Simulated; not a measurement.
# Ca3TeRu2: from a guess to a relaxed structure, part 3 of 3

Where does this trial cell of Ca3TeRu2 go when cell and atoms are let free?

DFT PBE, scalar-relativistic, plane waves, PAW.

## (5) Relaxing again on a mesh for the new cell

input.yaml

```yaml
crystal:
  lattice:
    - [6.2338661606, 0.0, 0.0]
    - [-3.1169330803, 5.3986864589, 0.0]
    - [0.0, 0.0, 4.3734066233]
  atoms:
    - { symbol: Ca, position: [0.5, 0.0, 0.5] }
    - { symbol: Ca, position: [0.0, 0.5, 0.5] }
    - { symbol: Ca, position: [0.5, 0.5, 0.5] }
    - { symbol: Te, position: [0.0, 0.0, 0.0] }
    - { symbol: Ru, position: [0.3333333333, 0.6666666667, 0.0] }
    - { symbol: Ru, position: [0.6666666667, 0.3333333333, 0.0] }
basis:
  ecutwfc: 420
kpoints:
  mp_grid: { grid: [6, 6, 8] }
hamiltonian:
  xc: pbe
scf:
  occupations: { method: gaussian, width: 0.1 }
output:
  forces: true
  stress: true
  eigenvalues: true
relax:
  adjacent_minimum: "off"
  f_tol: 0.01
  max_steps: 80
  cell: { stress_tol: 0.05 }
```

On the command line:

```console
> dft run input.yaml --threads 1 --pin off --max-ram 2560MiB --backend cpu --events-out ev --progress --plain --runs-dir out
```

Standard output:

```text
Warning: RAYON_NUM_THREADS=1 ignored (pool sized by the plan → 1); use --threads N
Engine: dft, aarch64-unknown-linux-gnu
Pseudopotentials: kind: paw
Pseudopotential: Ca, paw, valence charge 10, recommended cutoff 420 eV (normal), Ca.paw
Pseudopotential: Te, paw, valence charge 16, recommended cutoff 420 eV (normal), Te.paw
Pseudopotential: Ru, paw, valence charge 16, recommended cutoff 420 eV (normal), Ru.paw
Functional definition: PBE
  parameter kappa = 0.804
  parameter beta = 0.06672455060314922
  exchange = pbe_x(kappa = kappa, mu = beta*pi^2/3)
  correlation = pbe_c(beta = beta)
Crystal: 6 atoms, lattice volume = 147.186 Å³
Basis set: ecut = 420 eV, 2907 PW (Γ), exchange–correlation on 90×90×60 points (8 copies of the dense FFT grid, shifted against one another)
Bands: 47, of which v1, the nominal top of the filled ones, is band 39 counted from 1 (38 counted from 0)
Symmetry: 24 space group operations
Space group: P6/mmm (ITA 191), of the structure as read, at distance tolerance 5.3e-5 Å
k-points: 35 of 288
Non-local potential: Ca, projectors of the file, l = 0: 3, l = 1: 2, l = 2: 2
Non-local potential: Te, projectors of the file, l = 0: 2, l = 1: 2, l = 2: 2, l = 3: 2
Non-local potential: Ru, projectors of the file, l = 0: 3, l = 1: 2, l = 2: 2, l = 3: 1
PAW form: soft (Blöchl's): semilocal exchange-correlation on the pseudo side does not see the compensation charge
PAW one-centre angular grid: Ca, 110 points (default); XC on 64 Gauss nodes
PAW one-centre angular grid: Te, 590 points (default); XC on 64 Gauss nodes
PAW one-centre angular grid: Ru, 590 points (default); XC on 64 Gauss nodes
Initial density: superposition of atomic densities (neutral atoms: chi_scale 0, normalization atom), corrected by the library's trained network
Initial wavefunctions: pseudopotential atomic-orbital guess
Functional: x = pbe(κ = 0.804, μ = 0.2195149727645171), c = pbe(β = 0.06672455060314922)
SCF iter   1: F=—  HF=-24185.105120 eV  |F-HF|=—  |Δ(HF+E_count)|=         —  Δρ=3.77e-3  dr2=1.64e-2  ethr=1.77e-3  ⟨swp⟩=8.8  Hψ=7179  notcnv=0
preconditioner: auto → Kerker (q_TF=auto, 2.454 Å⁻¹)  [metal: Δε(μ)=0.017 eV  Ē_g=4.129 eV  σ=0.100 eV  W_gap=0.09  n_scr=32 (ndim 8)  ℏωp=16.2 eV  f_vac=0.000  D(μ)=6.56/eV (n_scr^D=56)]
SCF iter   2: F=—  HF=-24185.104849 eV  |F-HF|=—  |Δ(HF+E_count)|=   2.72e-4  Δρ=2.31e-3  dr2=9.97e-3  ethr=2.10e-5  ⟨swp⟩=1.8  Hψ=2197  notcnv=0  defer=1
SCF iter   3: F=—  HF=-24185.103555 eV  |F-HF|=—  |Δ(HF+E_count)|=   1.29e-3  Δρ=1.05e-3  dr2=1.98e-3  ethr=1.28e-5  ⟨swp⟩=2.0  Hψ=2020  notcnv=0  defer=1
SCF iter   4: F=—  HF=-24185.103317 eV  |F-HF|=—  |Δ(HF+E_count)|=   2.38e-4  Δρ=3.62e-4  dr2=2.10e-4  ethr=2.54e-6  ⟨swp⟩=2.0  Hψ=1846  notcnv=0  defer=1
SCF iter   5: F=—  HF=-24185.103278 eV  |F-HF|=—  |Δ(HF+E_count)|=   3.92e-5  Δρ=8.32e-5  dr2=2.38e-5  ethr=2.70e-7  ⟨swp⟩=2.0  Hψ=2421  notcnv=0  defer=1
SCF iter   6: F=—  HF=-24185.103250 eV  |F-HF|=—  |Δ(HF+E_count)|=   2.73e-5  Δρ=3.91e-5  dr2=5.33e-6  ethr=3.06e-8  ⟨swp⟩=2.1  Hψ=2195  notcnv=0  defer=1
SCF iter   7: F=—  HF=-24185.103250 eV  |F-HF|=—  |Δ(HF+E_count)|=   2.54e-7  Δρ=9.87e-6  dr2=4.38e-7  ethr=6.84e-9  ⟨swp⟩=2.0  Hψ=2163  notcnv=0  defer=1
SCF iter   8: F=-24185.103250 eV  HF=-24185.103250 eV  |F-HF|=3.07e-8  |Δ(HF+E_count)|=   8.73e-9  Δρ=3.63e-6  dr2=5.45e-8  ethr=1.28e-10  ⟨swp⟩=9.7  Hψ=7088  notcnv=0
SCF 1 converged in 8 iterations: F = -24185.103250 eV  dr2 = 5.45e-8
relax step   1: F+E_penalty+E_count = -24185.10325008 eV  Δ(F+E_penalty+E_count) = +0.000e0 eV  max|allowed force component| = 3.701e-17 eV/Å  Δτ_max = 0.0000 Å  P = -0.070 GPa  Ω = 147.186 Å³  (8 SCF iters, dr2 threshold 1.00e-7 eV, accepted)
Crystal: 6 atoms, lattice volume = 146.927 Å³
Basis set: ecut = 420 eV, 2883 PW (Γ), exchange–correlation on 90×90×60 points (8 copies of the dense FFT grid, shifted against one another)
Initial density: handed on by an earlier stage of this run
Initial wavefunctions: those handed on with the density
iter 1 solved again at ethr=2.76e-7 eV; its pass at ethr=3.10e-3 eV (dr2=2.16e-4 eV) is discarded
SCF iter   1: F=—  HF=-24185.103431 eV  |F-HF|=—  |Δ(HF+E_count)|=         —  Δρ=2.36e-4  dr2=2.28e-4  ethr=2.76e-7  ⟨swp⟩=2.1  Hψ=7219  notcnv=0
preconditioner: auto → Kerker (q_TF=auto, 2.455 Å⁻¹)  [metal: Δε(μ)=0.014 eV  Ē_g=4.151 eV  σ=0.100 eV  W_gap=0.08  n_scr=32 (ndim 8)  ℏωp=16.2 eV  f_vac=0.000  D(μ)=6.39/eV (n_scr^D=56)]
SCF iter   2: F=—  HF=-24185.103400 eV  |F-HF|=—  |Δ(HF+E_count)|=   3.06e-5  Δρ=9.83e-5  dr2=6.08e-5  ethr=2.76e-7  ⟨swp⟩=1.9  Hψ=1796  notcnv=0
SCF iter   3: F=—  HF=-24185.103360 eV  |F-HF|=—  |Δ(HF+E_count)|=   4.01e-5  Δρ=4.20e-5  dr2=1.44e-5  ethr=7.79e-8  ⟨swp⟩=2.0  Hψ=1844  notcnv=0
SCF iter   4: F=—  HF=-24185.103354 eV  |F-HF|=—  |Δ(HF+E_count)|=   6.24e-6  Δρ=1.92e-5  dr2=1.58e-6  ethr=1.84e-8  ⟨swp⟩=2.0  Hψ=2064  notcnv=0
SCF iter   5: F=—  HF=-24185.103354 eV  |F-HF|=—  |Δ(HF+E_count)|=   2.49e-7  Δρ=5.75e-6  dr2=1.39e-7  ethr=2.02e-9  ⟨swp⟩=2.0  Hψ=2092  notcnv=0
SCF iter   6: F=—  HF=-24185.103354 eV  |F-HF|=—  |Δ(HF+E_count)|=   3.02e-8  Δρ=2.43e-6  dr2=1.60e-8  ethr=1.78e-10  ⟨swp⟩=2.0  Hψ=2612  notcnv=0
SCF iter   7: F=-24185.103354 eV  HF=-24185.103354 eV  |F-HF|=1.11e-9  |Δ(HF+E_count)|=   1.91e-9  Δρ=1.05e-6  dr2=2.86e-9  ethr=1.98e-11  ⟨swp⟩=4.7  Hψ=5761  notcnv=0
SCF 2 converged in 7 iterations: F = -24185.103354 eV  dr2 = 2.86e-9
relax step   2: F+E_penalty+E_count = -24185.10335378 eV  Δ(F+E_penalty+E_count) = -1.037e-4 eV  max|allowed force component| = 1.696e-17 eV/Å  Δτ_max = 0.0000 Å  P = -0.006 GPa  Ω = 146.927 Å³  energy of the carried Pulay correction = +3.282e-5 eV  (7 SCF iters, dr2 threshold 1.55e-8 eV, accepted)
Initial wavefunctions: pseudopotential atomic-orbital guess (no wavefunctions were taken with the density)
iter 1 solved again at ethr=1.38e-6 eV; its pass at ethr=3.10e-3 eV (dr2=1.08e-3 eV) is discarded
SCF iter   1: F=—  HF=-24185.103350 eV  |F-HF|=—  |Δ(HF+E_count)|=         —  Δρ=4.24e-6  dr2=1.27e-8  ethr=1.38e-6  ⟨swp⟩=2.7  Hψ=10617  notcnv=0
eigensolver tolerance schedule: the retry pair's looser diagonalisation over-reported the residual by 85200.11 of it (diagonalisation noise at an unbounded share of the residual, at the tolerance the schedule requests for it); recorded, not acted on — ethr = c·dr2/N_el stays at c = 1.0e-1
preconditioner: auto → Kerker (q_TF=auto, 2.455 Å⁻¹)  [metal: Δε(μ)=0.014 eV  Ē_g=4.154 eV  σ=0.100 eV  W_gap=0.08  n_scr=32 (ndim 8)  ℏωp=16.2 eV  f_vac=0.000  D(μ)=6.38/eV (n_scr^D=56)]
SCF iter   2: F=—  HF=-24185.103324 eV  |F-HF|=—  |Δ(HF+E_count)|=   2.61e-5  Δρ=1.87e-6  dr2=2.75e-9  ethr=1.62e-11  ⟨swp⟩=4.0  Hψ=5197  notcnv=0
SCF iter   3: F=—  HF=-24185.103324 eV  |F-HF|=—  |Δ(HF+E_count)|=  7.28e-12  Δρ=1.20e-6  dr2=1.36e-9  ethr=3.53e-12  ⟨swp⟩=1.0  Hψ=1645  notcnv=0
SCF iter   4: F=—  HF=-24185.103324 eV  |F-HF|=—  |Δ(HF+E_count)|=  1.24e-10  Δρ=4.49e-7  dr2=2.95e-10  ethr=1.74e-12  ⟨swp⟩=2.0  Hψ=2712  notcnv=0
SCF iter   5: F=—  HF=-24185.103324 eV  |F-HF|=—  |Δ(HF+E_count)|=  2.18e-11  Δρ=2.68e-7  dr2=1.00e-10  ethr=1.00e-12  ⟨swp⟩=1.0  Hψ=1645  notcnv=0
iter 6 did not close the SCF: its close was put off for the readings that it lacked (scf_convergence_deferred on its scf_iter line)
SCF iter   6: F=-24185.103324 eV  HF=-24185.103324 eV  |F-HF|=1.09e-11  |Δ(HF+E_count)|=  2.18e-11  Δρ=1.22e-7  dr2=1.49e-11  ethr=1.00e-12  ⟨swp⟩=1.0  Hψ=1645  notcnv=0
iter 7 did not close the SCF: its close was put off for the readings that it lacked (scf_convergence_deferred on its scf_iter line)
SCF iter   7: F=-24185.103324 eV  HF=-24185.103324 eV  |F-HF|=3.64e-12  |Δ(HF+E_count)|=  7.28e-12  Δρ=2.87e-8  dr2=1.10e-12  ethr=1.00e-12  ⟨swp⟩=1.0  Hψ=1645  notcnv=0
iter 8 did not close the SCF: its close was put off for the readings that it lacked (scf_convergence_deferred on its scf_iter line)
SCF iter   8: F=-24185.103324 eV  HF=-24185.103324 eV  |F-HF|=3.64e-12  |Δ(HF+E_count)|=  3.64e-12  Δρ=5.75e-9  dr2=4.11e-14  ethr=1.00e-12  ⟨swp⟩=1.0  Hψ=1645  notcnv=0
iter 9 did not close the SCF: its close was put off for the readings that it lacked (scf_convergence_deferred on its scf_iter line)
SCF iter   9: F=-24185.103324 eV  HF=-24185.103324 eV  |F-HF|=0.00e0  |Δ(HF+E_count)|=  3.64e-12  Δρ=4.01e-9  dr2=1.59e-14  ethr=1.00e-12  ⟨swp⟩=1.0  Hψ=1645  notcnv=0
SCF iter  10: F=-24185.103324 eV  HF=-24185.103324 eV  |F-HF|=7.28e-12  |Δ(HF+E_count)|=  7.28e-12  Δρ=5.21e-10  dr2=7.13e-16  ethr=1.00e-12  ⟨swp⟩=2.3  Hψ=3973  notcnv=0
SCF 3 converged in 10 iterations: F = -24185.103324 eV  dr2 = 7.13e-16
relax step   3: F+E_penalty+E_count = -24185.10332430 eV  Δ(F+E_penalty+E_count) = +2.948e-5 eV  max|allowed force component| = 3.701e-17 eV/Å  Δτ_max = 0.0000 Å  P = -0.006 GPa  Ω = 146.927 Å³  stress off target by 1.31e-2 GPa  SCF on the basis re-selected at this cell (its energy is not comparable with the rows above)  (10 SCF iters)
basis re-selected at this cell: Δ(F+E_penalty+E_count) = +2.948e-5 eV, ΔP = +0.000 GPa vs the last step (what re-selecting the basis moved, of the pressure what is left beyond the Pulay correction that the steps carried, after the strain that the cell walked since its last selection, with what the two solves' SCF thresholds leave and, on support functions, any second-order correction that the steps lacked; it is no measure of the basis error at this ecutwfc). This SCF's stress stands 1.31e-2 GPa from its target on what of the cell is left free (relax.cell.stress_tol is 5.00e-2 GPa) and its largest allowed force component is 3.70e-17 eV/Å (relax.f_tol is 1.00e-2 eV/Å): within both
SCF converged after 10 iterations
Free energy (F): -24185.103324 eV
Harris-Foulkes:  -24185.103324 eV  (|F-HF|=7.28e-12)
Internal energy: -24185.071426 eV  (E = F + TS)
E sigma→0 (E₀):  -24185.087375 eV
Entropy (-TS):   -0.031898 eV (-5.316 meV/atom)
Fermi energy:    10.455209 eV
--- Per-component energies (eV) ---
  E_band       = -1021.362510
  E_kinetic    = 2061.307044
  E_local      = -7417.494323  (includes V_loc(G=0)·N_el)
  E_nonlocal   = 578.459029
  E_hartree    = 2938.797756
  E_xc         = -916.922941
  E_vxc        = -1095.682592  (∫ρ·V_xc dr)
  E_paw        = -14164.290639  (= ΣΔE_a)
  E_vpaw       = -1025.546638  (= ΣTr[D̂ρ^β])
  E_aug_tail   = -0.000541  (compensation charges beyond the density's cutoff)
  E_ewald      = -7264.926812
  E_smearing   = -0.031898  (= −TS)
  E_closure    = -0.000000  (closes the sum)
  Σ components = -24185.103324   (vs F -24185.103324, Δ=0.00e0)
--- Forces (eV/Å), atoms counted from 1 ---
  atom   1  Ca     0.00000000     0.00000000     0.00000000
  atom   2  Ca    -0.00000000     0.00000000     0.00000000
  atom   3  Ca    -0.00000000     0.00000000     0.00000000
  atom   4  Te     0.00000000     0.00000000     0.00000000
  atom   5  Ru    -0.00000000     0.00000000    -0.00000000
  atom   6  Ru     0.00000000    -0.00000000     0.00000000
  max |Σ_I F_I| component: 1.89e-28 eV/Å
--- Stress (GPa, compression-positive) ---
       -0.013078       0.000000       0.000000
       -0.000000      -0.013078       0.000000
        0.000000       0.000000       0.008981
  P = ⅓ Tr σ = -0.0057 GPa (-0.057 kbar)
--- Band table (eV; the first three rows and the last of 35) ---
  k-point 0: bands = ["-60.7186", "-60.7171", "-30.8364", "-30.8364", "-30.8027", "-30.8027", "-30.7601", "-30.7550", "-29.9010", "-29.7633", "-29.7633", "-26.5247", "-26.5247", "-26.4177", "-26.4177", "-26.3757", "-11.5388", "-11.2043", "-11.2043", "-10.8657", "-10.7875", "-10.7791", "-10.7791", "-10.6467", "-10.6467", "-0.4629", "7.0087", "7.4336", "7.4336", "8.4715", "9.1464", "9.1464", "9.2391", "9.2391", "9.3703", "9.4037", "9.8171", "9.8171", "10.8933", "10.8933", "11.0870", "11.0870", "11.7243", "11.9984", "12.6538", "13.9568", "13.9568"]
  k-point 1: bands = ["-60.7186", "-60.7171", "-30.8340", "-30.8340", "-30.8026", "-30.8026", "-30.7697", "-30.7556", "-29.8902", "-29.7660", "-29.7660", "-26.5247", "-26.5247", "-26.4177", "-26.4177", "-26.3756", "-11.5321", "-11.2047", "-11.2047", "-10.8762", "-10.7873", "-10.7793", "-10.7793", "-10.6475", "-10.6475", "-0.4218", "7.1486", "7.4273", "7.4273", "8.5569", "8.8304", "9.2334", "9.2334", "9.2442", "9.2442", "9.2931", "9.6460", "9.6460", "11.0821", "11.0821", "11.2227", "11.2227", "11.8860", "12.3608", "12.9270", "13.6218", "13.8845"]
  k-point 2: bands = ["-60.7186", "-60.7171", "-30.8282", "-30.8282", "-30.8025", "-30.8025", "-30.7921", "-30.7571", "-29.8651", "-29.7727", "-29.7727", "-26.5247", "-26.5247", "-26.4178", "-26.4178", "-26.3752", "-11.5159", "-11.2057", "-11.2057", "-10.9014", "-10.7867", "-10.7800", "-10.7800", "-10.6494", "-10.6494", "-0.3184", "7.3191", "7.4127", "7.4127", "8.2798", "8.7823", "9.0431", "9.0966", "9.0966", "9.4603", "9.4603", "9.5997", "9.5997", "11.0781", "11.0781", "11.8058", "11.8636", "11.8636", "12.5383", "13.3743", "13.3766", "13.6941"]
  k-point 34: bands = ["-60.7178", "-60.7178", "-30.8213", "-30.8110", "-30.8110", "-30.8008", "-30.7900", "-30.7900", "-29.8078", "-29.8078", "-29.7824", "-26.5247", "-26.5247", "-26.4179", "-26.4179", "-26.3746", "-11.1818", "-11.1818", "-11.1124", "-10.9013", "-10.9013", "-10.8589", "-10.8589", "-10.7814", "-10.7574", "-0.1521", "7.1083", "7.4821", "7.4821", "9.0310", "9.0310", "9.2521", "9.3280", "9.3280", "9.3312", "9.4196", "9.4196", "9.7324", "10.5651", "11.1018", "11.1018", "11.9999", "11.9999", "12.3415", "12.5985", "12.5985", "13.7503"]
--- Relaxed structure (2 steps of the walk, 2 accepted, 1 SCFs on fresh bases) ---
  F+E_penalty+E_count = -24185.10332430 eV   max|allowed force component| = 3.701e-17 eV/Å   (the final SCF, on the basis selected at the relaxed cell)
  cell:  # Å, volume = 146.9266 Å³
    - [6.228916984409189, 0.0, 0.0]
    - [-3.1144584922045944, 5.3944003465627155, 0.0]
    - [0.0, 0.0, 4.372649502796381]
  atoms:
    - { symbol: Ca, position: [0.5, -5.88857899188541e-36, 0.5000000000000001] }
    - { symbol: Ca, position: [5.551115123125783e-17, 0.5000000000000001, 0.5000000000000001] }
    - { symbol: Ca, position: [0.5, 0.5000000000000001, 0.5000000000000001] }
    - { symbol: Te, position: [-2.2450893748785612e-36, -6.260183648070126e-36, 0.0] }
    - { symbol: Ru, position: [0.33333333333333337, 0.6666666666666669, 0.0] }
    - { symbol: Ru, position: [0.6666666666666667, 0.33333333333333337, 0.0] }
```

It took 40 s on 1 thread of Arm Neoverse V2, shared host; peak memory 0.51 GiB.

The steps of the relaxation:

```
step  energy from step 1 (eV/cell)  largest force component (eV/Å)  pressure (GPa)  volume (Å³)
   1                        0.0000                          0.0000           -0.07       147.19
   2                       -0.0001                          0.0000           -0.01       146.93
   3                       -0.0001                          0.0000           -0.01       146.93
```

Step 1 is the start. Step 3 repeats the geometry before it on a plane-wave basis chosen anew for that cell, so its energy need not be comparable with the rows above.

|  | before | after | change |
| --- | --- | --- | --- |
| a (Å) | 6.234 | 6.229 | -0.1 % |
| b (Å) | 6.234 | 6.229 | -0.1 % |
| c (Å) | 4.373 | 4.373 | 0.0 % |
| volume (Å³/atom) | 24.53 | 24.49 | -0.2 % |
| shortest distance (Å) | 2.832 | 2.831 | 0.0 % |
| space group (0.01 Å) | P6/mmm | P6/mmm | same |

Forces and stress were held to the start's 24 operations: a distortion of lower symmetry was not tested.

## (6) Outcome

What follows sums up all 3 parts. Changes of volume or cell count from the first structure of part 1.

| quantity | value |
| --- | --- |
| symmetry at the end (tolerance 0.05 Å) | space group P6/mmm (No. 191) |
| conventional cell | a = 6.229 Å, b = 6.229 Å, c = 4.373 Å, α = 90.00°, β = 90.00°, γ = 120.00° |
| volume | 24.49 Å³/atom |
| energy over the elements | +0.47 eV/atom |
| gap on the mesh | none (metal) |

**Reading.** The space group P6/mmm (No. 191) is kept, and the volume per atom grows by 11.8 % from the first guess. With a positive formation energy it can't be a ground state. No finished test with a distortion of lower symmetry is shown, so the end may be a saddle point. Spin-orbit coupling is left out for Te. Other magnetic orders were not searched.
